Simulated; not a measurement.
# YSe2: a trial structure relaxed

Where does YSe2 go from the start given, structure listed in a database for this formula (Immm, No. 71)?

Method: DFT PBE, scalar-relativistic, plane waves, PAW.

## (1) The structure to begin with

Symmetry: Immm, No. 71, orthorhombic system. Conventional cell: a = 4.079 Å, b = 5.673 Å, c = 13.364 Å, α = 90.00°, β = 90.00°, γ = 90.00°. Around Y (site symmetry mm2) lie 8 Se at 2.79 to 3.11 Å. Se (site symmetry mm2) is surrounded by 4 Y at 2.79 to 2.93 Å. Se (site symmetry m2m) has 1 Se at 2.39 Å and 4 Y at 3.11 Å as nearest neighbours.

Coordinates:

```
CELL_PARAMETERS angstrom
-2.03971 2.83636 6.68199
2.03971 -2.83636 6.68199
2.03971 2.83636 -6.68199
ATOMIC_POSITIONS crystal
Y 0.84919 0.84919 0.00000
Y 0.15081 0.15081 0.00000
Se 0.70661 0.20661 0.50000
Se 0.29339 0.79339 0.50000
Se 0.78922 0.50000 0.28922
Se 0.21078 0.50000 0.71078
```

## (2) A first look at the start

input.yaml

```yaml
crystal:
  lattice:
    - [-2.03971088, 2.83636136, 6.68199423]
    - [2.03971088, -2.83636136, 6.68199423]
    - [2.03971088, 2.83636136, -6.68199423]
  atoms:
    - { symbol: "Y", position: [0.84919081, 0.84919081, 0.0] }
    - { symbol: "Y", position: [0.15080919, 0.15080919, 0.0] }
    - { symbol: Se, position: [0.70660587, 0.20660587, 0.5] }
    - { symbol: Se, position: [0.29339413, 0.79339413, 0.5] }
    - { symbol: Se, position: [0.78921839, 0.5, 0.28921839] }
    - { symbol: Se, position: [0.21078161, 0.5, 0.71078161] }
basis:
  ecutwfc: 420
kpoints:
  mp_grid: { grid: [6, 6, 6] }
hamiltonian:
  xc: pbe
scf:
  occupations: { method: gaussian, width: 0.1 }
  lower_state_search: "off"
output:
  forces: true
  stress: true
  eigenvalues: true
```

On the command line:

```sh
$ dft run input.yaml --threads 1 --pin off --max-ram 2560MiB --backend cpu --events-out ev --progress --plain --runs-dir out
```

The log of the run, shortened:

```text
Warning: RAYON_NUM_THREADS=1 ignored (pool sized by the plan → 1); use --threads N
[...]
Pseudopotentials: kind: paw
Pseudopotential: Y, paw, valence charge 11, recommended cutoff 420 eV (normal), Y.paw
Pseudopotential: Se, paw, valence charge 16, recommended cutoff 420 eV (normal), Se.paw
Functional definition: PBE
[...]
Crystal: 6 atoms, lattice volume = 154.631 Å³
Basis set: ecut = 420 eV, 3029 PW (Γ), FFT grids on a1+a3, a2+a3, a3, exchange–correlation on 80×60×108 points (8 copies of the dense FFT grid, shifted against one another)
Bands: 52, of which v1, the nominal top of the filled ones, is band 43 counted from 1 (42 counted from 0)
Symmetry: 8 space group operations
[...]
SCF converged after 7 iterations
Free energy (F): -29583.012497 eV
[...]
E sigma→0 (E₀):  -29583.012321 eV
Entropy (-TS):   -0.000352 eV (-0.059 meV/atom)
Fermi energy:    9.038410 eV
[...]
--- Forces (eV/Å), atoms counted from 1 ---
  atom   1  Y      0.00000000     0.00000000     0.07937494
  atom   2  Y     -0.00000000     0.00000000    -0.07937494
  atom   3  Se     0.00000000     0.00000000    -0.05232312
  atom   4  Se    -0.00000000     0.00000000     0.05232312
  atom   5  Se    -0.00000000    -0.23733701    -0.00000000
  atom   6  Se     0.00000000     0.23733701     0.00000000
[...]
--- Stress (GPa, compression-positive) ---
        0.484141       0.000000       0.000000
        0.000000       1.165821      -0.000000
        0.000000      -0.000000       0.373373
  P = ⅓ Tr σ = 0.6744 GPa (6.744 kbar)
--- Band table (eV; the first three rows and the last of 46) ---
[...]
```

It took 21 s on 1 thread of Arm Neoverse V1, shared host; peak memory 0.55 GiB.

The probe gives pressure 0.7 GPa, largest force 0.24 eV/Å, gap on this mesh 0.26 eV. By this gap the next run takes a mesh of 10×10×10 and a smearing of 0.01 eV.

(Continued in part 2 of 3.)
